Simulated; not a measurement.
# FeCo3: altered inputs and their outcomes

This session on FeCo3 sets out to alter the input in ways that users do by mistake, and trace each outcome to its cause.

Program: an electronic-structure code. Level of theory: DFT r2SCAN, scalar-relativistic, plane waves, PAW. These are calculated values, not measurements.

1 further run of the same task is left out (set aside as unsound or not needed). Runs told in other sessions of the task aren't counted.

## Step 1: Starting point

Symmetry: P4/mmm, No. 123, tetragonal system. Conventional cell: a = 2.466 Å, b = 2.466 Å, c = 7.063 Å, α = 90.00°, β = 90.00°, γ = 90.00°. Fe (site symmetry 4/mmm) is surrounded by 4 Fe at 2.47 Å and 8 Co at 2.50 Å. Around Co (site symmetry 4mm) lie 8 Co at 2.46 to 2.47 Å and 4 Fe at 2.50 Å. Co (site symmetry 4/mmm) is surrounded by 12 Co at 2.46 to 2.47 Å.

Structure file:

```xyz
4
Lattice="2.4660 0.0000 0.0000 0.0000 2.4660 0.0000 0.0000 0.0000 7.0635" Properties=species:S:1:pos:R:3 pbc="T T T"
Fe    0.0000    0.0000    0.0000
Co    1.2330    1.2330    5.2651
Co    0.0000    0.0000    3.5317
Co    1.2330    1.2330    1.7983
```

The structure comes from the Materials Project (structure only); it is used as listed.

## Step 2: The base input

The input, input.yaml:

```yaml
crystal:
  lattice:
    - [2.46601, 0.0, 0.0]
    - [0.0, 2.46601, 0.0]
    - [0.0, 0.0, 7.063459]
  atoms:
    - { symbol: Fe, position: [0.0, 0.0, 0.0], spin: 3.07 }
    - { symbol: Co, position: [0.5, 0.5, 0.745404], spin: 2.07 }
    - { symbol: Co, position: [0.0, 0.0, 0.5], spin: 2.1 }
    - { symbol: Co, position: [0.5, 0.5, 0.254596], spin: 2.07 }
basis:
  ecutwfc: 500
kpoints:
  mp_grid: { grid: [16, 16, 6] }
hamiltonian:
  xc: r2scan
scf:
  occupations: { method: gaussian, width: 0.1 }
output:
  forces: true
  stress: true
  eigenvalues: true
  populations: true
  write_density: true
  write_potential: true
  elf: true
  volumetric_format: npy
magnetization:
  spin_polarized: true
```

It was run beforehand and gave: -4970.1275 eV/atom at zero smearing, pressure 6.63 GPa, largest force 0.436 eV/Å, no gap on the mesh, site moments Fe +2.82, Co +1.90 (×2), Co +1.93 μB, in 32 SCF cycles and 9 min.


## Step 3: Trial 1: an altered input

The input, input.yaml:

```yaml
crystal:
  lattice:
    - [2.46601, 0.0, 0.0]
    - [0.0, 2.46601, 0.0]
    - [0.0, 0.0, 7.063459]
  atoms:
    - { symbol: Fe, position: [0.0, 0.0, 0.0], spin: 3.1 }
    - { symbol: Co, position: [0.5, 0.5, 0.745404], spin: 2.09 }
    - { symbol: Co, position: [0.0, 0.0, 0.5], spin: 2.12 }
    - { symbol: Co, position: [0.5, 0.5, 0.254596], spin: 2.09 }
basis:
  ecutwfc: 500
kpoints:
  mp_grid: { grid: [16, 16, 6] }
hamiltonian:
  xc: r2scan
scf:
  occupations: { method: fermi_dirac, width: 0.8 }
output:
  forces: true
  stress: true
  eigenvalues: true
  populations: true
magnetization:
  spin_polarized: true
```

On the command line:

```sh
$ dft run input.yaml --threads 1 --pin off --max-ram 2560MiB --backend cpu --events-out ev --progress --plain --runs-dir out
```

Standard output:

```text
Warning: RAYON_NUM_THREADS=1 ignored (pool sized by the plan → 1); use --threads N
band count auto-derived: 54 (N_el = 67.0; filled up to band 34; 46 by the electrons, moments and atoms)
Engine: dft, x86_64-unknown-linux-gnu
Pseudopotentials: kind: paw
Pseudopotential: Fe, paw, valence charge 16, recommended cutoff 500 eV (meta_gga), Fe.paw
Pseudopotential: Co, paw, valence charge 17, recommended cutoff 500 eV (meta_gga), Co.paw
Functional definition: r2SCAN
  parameter k0 = 0.174
  parameter k1 = 0.065
  parameter a1 = 4.9479
  exchange = r2scan_x(k0 = k0, k1 = k1, a1 = a1)
  correlation = r2scan_c
Crystal: 4 atoms, lattice volume = 42.954 Å³
Basis set: ecut = 500 eV, 1125 PW (Γ), exchange–correlation on 72×72×216 points (64 copies of the dense FFT grid, shifted against one another)
Bands: 54, of which v1, the nominal top of the filled ones, is band 34 counted from 1 (33 counted from 0)
Symmetry: 16 space group operations
Space group: P4/mmm (ITA 123), of the structure as read, at distance tolerance 3.5e-5 Å
Magnetic group: BNS 123.339 (UNI 999), of the structure as read, at distance tolerance 3.5e-5 Å
k-points: 180 of 1536
Non-local potential: Fe, projectors of the file, l = 0: 3, l = 1: 2, l = 2: 3, l = 3: 1
Non-local potential: Co, projectors of the file, l = 0: 3, l = 1: 2, l = 2: 3, l = 3: 1
PAW form: soft (Blöchl's): semilocal exchange-correlation on the pseudo side does not see the compensation charge
PAW frozen core: Fe, regenerated for the run's functional (the file was generated under x = pbe(κ = 0.804, μ = 0.2195149727645171), c = pbe(β = 0.06672455060314922))
PAW frozen core: Co, regenerated for the run's functional (the file was generated under x = pbe(κ = 0.804, μ = 0.2195149727645171), c = pbe(β = 0.06672455060314922))
PAW one-centre angular grid: Fe, 590 points (default); XC on 160 Gauss nodes
PAW one-centre angular grid: Co, 590 points (default); XC on 160 Gauss nodes
Initial density: superposition of atomic densities (chi_scale 0.1, normalization cell)
Starting moments: Σ|m| = 9.4 μB on 4 of 4 sites
Initial wavefunctions: pseudopotential atomic-orbital guess
Functional: x = r2scan, c = r2scan; τ floored in thin density (d = 2e-4 eV/Å³)
SCF iter   1: F=—  HF=-19882.788405 eV  |F-HF|=—  |Δ(HF+E_count)|=         —  Δρ=6.68e-2 (↑6.68e-2 ↓6.16e-2)  dr2=3.99e0  dr2_τ=3.77e-2  dr2_m=1.51e-1  M=7.843 μB ∫|m|=8.074 μB  β_m=1.00  ethr=3.10e-3  ⟨swp⟩=7.6  Hψ=74297  notcnv=0  defer=1
Mixer restart at iter 1: flushing history
preconditioner: auto → Kerker (q_TF=auto, 2.938 Å⁻¹)  [metal: Δε(μ)=0.005 eV  Ē_g=15.184 eV  σ=0.800 eV  W_gap=0.00  n_scr=18 (ndim 8)  ℏωp=33.5 eV  f_vac=0.000  D(μ)=4.07/eV (n_scr^D=56)]
spin=Collinear: Kerker preconditioning applied to the charge; magnetization (m = ρ↑ − ρ↓) channel mixes plain (no charge-response kernel on spin).
SCF iter   2: F=—  HF=-19882.143935 eV  |F-HF|=—  |Δ(HF+E_count)|=   6.44e-1  Δρ=1.61e-2 (↑1.27e-2 ↓1.61e-2)  dr2=2.56e-1  dr2_τ=2.75e-2  dr2_m=9.40e-3  M=7.496 μB ∫|m|=8.028 μB  β_m=1.00  ethr=3.10e-3  ⟨swp⟩=2.0  Hψ=28822  notcnv=0  κ⁻¹=1.0e0(r=1)
SCF iter   3: F=—  HF=-19883.543298 eV  |F-HF|=—  |Δ(HF+E_count)|=         —  Δρ=1.30e-1 (↑1.30e-1 ↓8.27e-2)  dr2=8.57e-1  dr2_τ=4.35e-2  dr2_m=4.40e0  M=4.744 μB ∫|m|=5.283 μB  β_m=1.00  ethr=3.83e-4  ⟨swp⟩=1.1  Hψ=20525  notcnv=0
Mixer restart at iter 3: flushing history
SCF iter   4: F=—  HF=-19885.497863 eV  |F-HF|=—  |Δ(HF+E_count)|=    1.95e0  Δρ=7.42e-2 (↑7.42e-2 ↓7.09e-2)  dr2=4.54e0  dr2_τ=9.25e-3  dr2_m=1.07e-1  M=4.964 μB ∫|m|=5.388 μB  β_m=1.00  ethr=7.46e-5  ⟨swp⟩=2.6  Hψ=39964  notcnv=0  defer=41
SCF iter   5: F=—  HF=-19884.962728 eV  |F-HF|=—  |Δ(HF+E_count)|=   5.35e-1  Δρ=3.38e-2 (↑1.66e-2 ↓3.38e-2)  dr2=6.84e-1  dr2_τ=4.22e-2  dr2_m=3.46e-2  M=4.788 μB ∫|m|=5.190 μB  β_m=1.00  ethr=7.46e-5  ⟨swp⟩=3.0  Hψ=45176  notcnv=0  defer=77  κ⁻¹=1.0e0(r=1)
SCF iter   6: F=—  HF=-19885.127368 eV  |F-HF|=—  |Δ(HF+E_count)|=   1.65e-1  Δρ=1.49e-2 (↑5.73e-3 ↓1.49e-2)  dr2=1.39e-1  dr2_τ=6.30e-4  dr2_m=1.50e-2  M=4.542 μB ∫|m|=4.937 μB  β_m=1.00  ethr=7.46e-5  ⟨swp⟩=2.0  Hψ=34970  notcnv=0  defer=157  κ⁻¹=4.2e-2(r=2)
SCF iter   7: F=—  HF=-19885.228310 eV  |F-HF|=—  |Δ(HF+E_count)|=         —  Δρ=2.74e-2 (↑2.74e-2 ↓2.68e-2)  dr2=2.11e-2  dr2_τ=2.63e-3  dr2_m=2.82e-1  M=3.892 μB ∫|m|=4.261 μB  β_m=1.00  ethr=7.46e-5  ⟨swp⟩=2.0  Hψ=31333  notcnv=0  defer=145
Mixer restart at iter 7: flushing history
[... 19 lines left out ...]
SCF iter  27: F=-19885.160247 eV  HF=-19885.160247 eV  |F-HF|=5.65e-8  |Δ(HF+E_count)|=   1.09e-9  Δρ=6.13e-6 (↑6.13e-6 ↓5.35e-6)  dr2=6.76e-8  dr2_τ=2.22e-10  dr2_m=1.39e-9  M=3.362 μB ∫|m|=3.647 μB  ethr=1.33e-11  ⟨swp⟩=3.6  Hψ=60908  notcnv=0
SCF 1 converged in 27 iterations: F = -19885.160247 eV  dr2 = 6.76e-8
Initial density: read from a saved state, or passed on in memory by an earlier SCF of this step, an earlier step, the calling program or the single point that the run made first
Starting moments: Σ|m| = 9.4 μB on 4 of 4 sites; this step starts from the density that it was given
Initial wavefunctions: those read from a saved state, or passed on in memory by an earlier step or the calling program
iter 1 solved again at ethr=1.01e-10 eV; its pass at ethr=1.49e-6 eV (dr2=6.76e-8 eV) is discarded
SCF iter   1: F=—  HF=-19885.160247 eV  |F-HF|=—  |Δ(HF+E_count)|=         —  Δρ=6.12e-6 (↑6.12e-6 ↓5.35e-6)  dr2=6.76e-8  dr2_τ=2.22e-10  dr2_m=1.39e-9  M=3.362 μB ∫|m|=3.647 μB  ethr=1.01e-10  ⟨swp⟩=1.0  Hψ=84091  notcnv=0
preconditioner: auto → Kerker (q_TF=auto, 2.938 Å⁻¹)  [metal: Δε(μ)=0.005 eV  Ē_g=15.721 eV  σ=0.800 eV  W_gap=0.00  n_scr=18 (ndim 8)  ℏωp=33.5 eV  f_vac=0.000  D(μ)=5.40/eV (n_scr^D=74)]
spin=Collinear: Kerker preconditioning applied to the charge; magnetization (m = ρ↑ − ρ↓) channel mixes plain (no charge-response kernel on spin).
SCF iter   2: F=—  HF=-19885.160249 eV  |F-HF|=—  |Δ(HF+E_count)|=   2.05e-6  Δρ=1.78e-4 (↑1.37e-4 ↓1.78e-4)  dr2=7.83e-5  dr2_τ=1.22e-7  dr2_m=1.80e-7  M=3.362 μB ∫|m|=3.647 μB  β_m=1.20  ethr=1.01e-10  ⟨swp⟩=6.5  Hψ=52994  notcnv=0
SCF iter   3: F=—  HF=-19885.160252 eV  |F-HF|=—  |Δ(HF+E_count)|=   2.20e-6  Δρ=2.90e-4 (↑2.19e-4 ↓2.90e-4)  dr2=1.41e-4  dr2_τ=2.08e-7  dr2_m=5.61e-7  M=3.362 μB ∫|m|=3.647 μB  β_m=1.20  ethr=1.01e-10  ⟨swp⟩=3.0  Hψ=44749  notcnv=0  κ⁻¹=1.0e0(r=1)
SCF iter   4: F=—  HF=-19885.160247 eV  |F-HF|=—  |Δ(HF+E_count)|=   4.12e-6  Δρ=3.45e-5 (↑2.61e-5 ↓3.45e-5)  dr2=4.28e-6  dr2_τ=9.71e-10  dr2_m=7.21e-9  M=3.362 μB ∫|m|=3.647 μB  β_m=1.20  ethr=1.01e-10  ⟨swp⟩=3.0  Hψ=40594  notcnv=0  κ⁻¹=8.3e-4(r=2)
SCF iter   5: F=—  HF=-19885.160247 eV  |F-HF|=—  |Δ(HF+E_count)|=   4.46e-8  Δρ=2.27e-5 (↑1.68e-5 ↓2.27e-5)  dr2=2.67e-6  dr2_τ=7.44e-10  dr2_m=3.63e-9  M=3.362 μB ∫|m|=3.647 μB  β_m=1.20  ethr=1.01e-10  ⟨swp⟩=1.7  Hψ=23719  notcnv=0  κ⁻¹=3.8e-5(r=3)
SCF iter   6: F=—  HF=-19885.160247 eV  |F-HF|=—  |Δ(HF+E_count)|=   7.35e-8  Δρ=9.27e-6 (↑8.30e-6 ↓9.27e-6)  dr2=1.12e-7  dr2_τ=5.49e-10  dr2_m=1.14e-10  M=3.362 μB ∫|m|=3.647 μB  β_m=1.20  ethr=1.01e-10  ⟨swp⟩=1.0  Hψ=50634  notcnv=0  κ⁻¹=1.0e-5(r=4)
SCF iter   7: F=—  HF=-19885.160247 eV  |F-HF|=—  |Δ(HF+E_count)|=   8.29e-9  Δρ=1.28e-5 (↑9.92e-6 ↓1.28e-5)  dr2=3.46e-7  dr2_τ=4.23e-10  dr2_m=9.16e-10  M=3.362 μB ∫|m|=3.647 μB  β_m=1.20  ethr=1.01e-10  ⟨swp⟩=1.8  Hψ=42272  notcnv=0  κ⁻¹=9.2e-7(r=5)
SCF iter   8: F=-19885.160247 eV  HF=-19885.160247 eV  |F-HF|=3.96e-8  |Δ(HF+E_count)|=   1.18e-8  Δρ=4.62e-6 (↑3.36e-6 ↓4.62e-6)  dr2=4.56e-8  dr2_τ=5.10e-11  dr2_m=2.27e-10  M=3.362 μB ∫|m|=3.647 μB  ethr=1.01e-10  ⟨swp⟩=1.0  Hψ=40155  notcnv=0
SCF 2 converged in 8 iterations: F = -19885.160247 eV  dr2 = 4.56e-8
WARN: the run takes no state from an SCF towards Hund's moment on open shells that bore less, with the run's symmetry operations kept: the memory left no room for the minimisation of its SCF, so that no field was tried
the search or the solves at the SCF's close seem to have found levels that the self-consistency loop had missed (the run counts 1). By its estimate they hold under 1e-12 electrons; where the run keeps them, the occupations were computed again with them
this state was not tested for a lower state beside it, because the mixer in use, unlike msr1, does not test its closes by its own steps (another_mixer; see scf.mixing.algorithm and scf.lower_state_search)
SCF converged after 27 iterations
Magnetization: 3.3618 μB (35.1809 up, 31.8191 down)
Absolute magnetization: 3.6486 μB (∫|ρ↑−ρ↓|, with the PAW one-centre terms)
Spin contamination: 0.1703 ħ² per cell (⟨S²⟩ above its minimum at these occupations)
Per-site moments (μB) at R_I (Å): [(1.7924730758578336, 1.0172291249999998), (0.5889214016736435, 1.014220151917746), (0.503479005081489, 1.014220151917746), (0.5889214016736433, 1.014220151917746)]
Free energy (F): -19885.160247 eV
Harris-Foulkes:  -19885.160247 eV  (|F-HF|=5.65e-8)
Internal energy: -19874.091233 eV  (E = F + TS)
E sigma→0 (E₀):  -19879.625740 eV
Entropy (-TS):   -11.069014 eV (-2767.254 meV/atom)
Fermi energy:    19.283491 eV
--- Per-component energies (eV) ---
  E_band       = -994.731261
  E_kinetic    = 1717.262927
  E_local      = -10507.561609  (includes V_loc(G=0)·N_el)
  E_nonlocal   = 1596.905021
  E_hartree    = 4423.854547
  E_xc         = -586.002786
  E_vxc        = -857.573456  (∫ρ·V_xc dr)
  E_paw        = -5951.071056  (= ΣΔE_a)
  E_vpaw       = -1847.587633  (= ΣTr[D̂ρ^β])
  E_aug_tail   = 0.000372  (compensation charges beyond the density's cutoff)
  E_vtau       = 56.117327  (kinetic-family band-sum trace: ∫τ·v_τ [+ j·A + Jᵃ·Aᵃ] dr)
  E_ewald      = -10566.303556
  E_core_change = -1.175094  (= ΣΔE_core)
  E_smearing   = -11.069014  (= −TS)
  E_closure    = 0.000000  (closes the sum)
  Σ components = -19885.160247   (vs F -19885.160247, Δ=0.00e0)
--- Forces (eV/Å), atoms counted from 1 ---
  atom   1  Fe    -0.00000000     0.00000000     0.00000000
  atom   2  Co     0.00000000     0.00000000     0.11898197
  atom   3  Co     0.00000000     0.00000000     0.00000000
  atom   4  Co     0.00000000     0.00000000    -0.11898197
  max |Σ_I F_I| component: 5.92e-31 eV/Å
--- Stress (GPa, compression-positive) ---
       10.176759       0.000000       0.000000
        0.000000      10.176759       0.000000
        0.000000       0.000000       9.235059
  P = ⅓ Tr σ = 9.8629 GPa (98.629 kbar)
--- Band table (eV; the first three rows and the last of 360) ---
  k-point 0 ↑: bands = ["-79.9461", "-79.9351", "-79.8547", "-72.4508", "-41.8629", "-41.7702", "-41.6821", "-41.6821", "-41.6554", "-41.6554", "-41.6036", "-41.5638", "-41.5638", "-37.1642", "-36.9924", "-36.9924", "9.5683", "12.5315", "12.5417", "13.7380", "14.4848", "15.4377", "15.5674", "16.6658", "16.7232", "16.7232", "17.0246", "17.1302", "17.7255", "17.7255", "17.7912", "17.7912", "17.8976", "17.9163", "18.2952", "18.4108", "18.8181", "19.1631", "19.1631", "21.4742", "29.2443", "34.9038", "34.9038", "39.3095", "39.4942", "39.5340", "39.5340", "39.6579", "39.6579", "40.0225", "40.5763", "40.8693", "42.4659", "44.5355"]
  k-point 1 ↑: bands = ["-79.9461", "-79.9351", "-79.8547", "-72.4508", "-41.8626", "-41.7706", "-41.6820", "-41.6820", "-41.6555", "-41.6555", "-41.6034", "-41.5638", "-41.5638", "-37.1643", "-36.9924", "-36.9924", "9.6637", "11.7710", "13.1975", "13.7563", "14.5171", "15.2250", "15.7862", "16.6273", "16.7541", "16.7541", "17.1181", "17.2801", "17.4643", "17.4643", "17.8685", "17.9272", "18.0752", "18.0752", "18.2383", "18.4681", "18.8068", "19.1071", "19.1071", "21.0297", "29.8293", "35.0552", "35.0552", "37.3864", "38.3040", "38.3040", "40.0351", "40.4703", "41.0064", "41.0064", "41.0259", "41.2149", "42.3674", "44.5668"]
  k-point 2 ↑: bands = ["-79.9460", "-79.9352", "-79.8547", "-72.4508", "-41.8620", "-41.7716", "-41.6818", "-41.6818", "-41.6557", "-41.6557", "-41.6030", "-41.5637", "-41.5637", "-37.1643", "-36.9924", "-36.9924", "9.9447", "11.0429", "13.5927", "13.8045", "14.6111", "14.9850", "16.0385", "16.5207", "16.8451", "16.8451", "17.2116", "17.2116", "17.2845", "17.6935", "17.9368", "17.9555", "18.1603", "18.3893", "18.3893", "18.5462", "18.7785", "18.9494", "18.9494", "20.0049", "31.2825", "35.2751", "35.4980", "35.4980", "37.1709", "37.1709", "40.0691", "40.3359", "41.2998", "42.1256", "42.4957", "42.4957", "42.8020", "44.6706"]
  k-point 179 ↓: bands = ["-79.0376", "-78.9579", "-78.9579", "-69.7031", "-41.0374", "-41.0374", "-40.9090", "-40.9090", "-40.8794", "-40.8579", "-40.8579", "-40.7984", "-40.7978", "-34.6080", "-34.6080", "-34.4369", "14.7414", "14.7944", "14.9727", "15.3713", "15.3881", "15.3881", "15.7558", "15.7558", "18.2285", "18.2285", "18.6688", "18.6688", "19.3355", "19.3586", "19.6634", "19.9694", "20.0689", "20.0693", "20.6677", "21.4721", "24.3119", "24.3119", "24.3320", "24.3320", "29.9867", "30.0282", "30.4147", "30.6540", "31.9439", "31.9439", "32.0415", "32.0415", "32.5184", "33.3732", "33.3767", "33.9001", "43.7122", "43.7122"]
--- Löwdin populations: 4 sites ---
  site symbol       q [e]    m [muB]
     0     Fe     15.7765     1.8261
     1     Co     16.7624     0.5840
     2     Co     16.7787     0.4945
     3     Co     16.7624     0.5840
  spilling = 0.013731 (of n_electrons = 67.000000)
```

It took 13 min on 1 thread of Intel Xeon at 2.50GHz (Skylake/Cascade Lake), shared host; peak memory 1.2 GiB.

What went wrong: The run ends without an error, yet its numbers are not those of the crystal and state that were meant. The fault is a smearing that washes the moments out. A wide smearing acts like a high electronic temperature and shrinks the moments. It gives an energy at zero smearing 221 meV per atom above the sound run's, a pressure of 9.9 GPa against 6.6, a largest force of 0.12 eV/Å against 0.44 and site moments Fe +1.79, Co +0.59 (×2), Co +0.50 μB against Fe +2.82, Co +1.90 (×2), Co +1.93. The cure is a narrower smearing.

## Step 4: Trial 2

The input, input.yaml:

```yaml
crystal:
  lattice:
    - [2.46601, 0.0, 0.0]
    - [0.0, 2.46601, 0.0]
    - [0.0, 0.0, 7.063459]
  atoms:
    - { symbol: Fe, position: [0.0, 0.0, 0.0], spin: 3.1 }
    - { symbol: Co, position: [0.5, 0.5, 0.745404], spin: 2.09 }
    - { symbol: Co, position: [0.0, 0.0, 0.5], spin: 2.12 }
    - { symbol: Co, position: [0.5, 0.5, 0.254596], spin: 2.09 }
basis:
  ecutwfc: 500
kpoints:
  mp_grid: { grid: [16, 16, 6] }
hamiltonian:
  xc: hse
scf:
  occupations: { method: gaussian, width: 0.1 }
output:
  forces: true
  stress: true
  eigenvalues: true
  populations: true
magnetization:
  spin_polarized: true
```

On the command line:

```sh
$ dft run input.yaml --threads 1 --pin off --max-ram 2560MiB --backend cpu --events-out ev --progress --plain --runs-dir out
```

Standard output:

```text
Error: YAML parse error: error: line 16 column 7: hamiltonian.xc: unknown variant `hse`, expected one of `lda`, `lda-pw`, `pw92`, `pbe`, `pbesol`, `rpbe`, `revpbe`, `blyp`, `pbe0`, `revpbe0`, `b3lyp`, `b3lyp5`, `hse06`, `wpbeh`, `hiss`, `lc_wpbe`, `cam_b3lyp`, `hf`, `r2scan`, `r2scanh`, `r2scan0`, `r2scan50`
  --> <input>:16:7
   |
14 |   mp_grid: { grid: [16, 16, 6] }
15 | hamiltonian:
16 |   xc: hse
   |       ^ hamiltonian.xc: unknown variant `hse`, expected one of `lda`, `lda-pw`, `pw92`, `pbe`, `pbesol`, `rpbe`, `revpbe`, `blyp`, `pbe0`, `revpbe0`, `b3lyp`, `b3lyp5`, `hse06`, `wpbeh`, `hiss`, `lc_wpbe`, `cam_b3lyp`, `hf`, `r2scan`, `r2scanh`, `r2scan0`, `r2scan50`
17 | scf:
18 |   occupations: { method: gaussian, width: 0.1 }
   |
```

It took 0.06 s on 1 thread of Intel Xeon at 2.50GHz (Skylake/Cascade Lake), shared host; peak memory 0.027 GiB.

**Diagnosis.** The input was turned down. The fault is a functional's name that the program doesn't know. The name isn't in the program's list. Remedy: a listed name.

(Continued in part 2 of 2.)
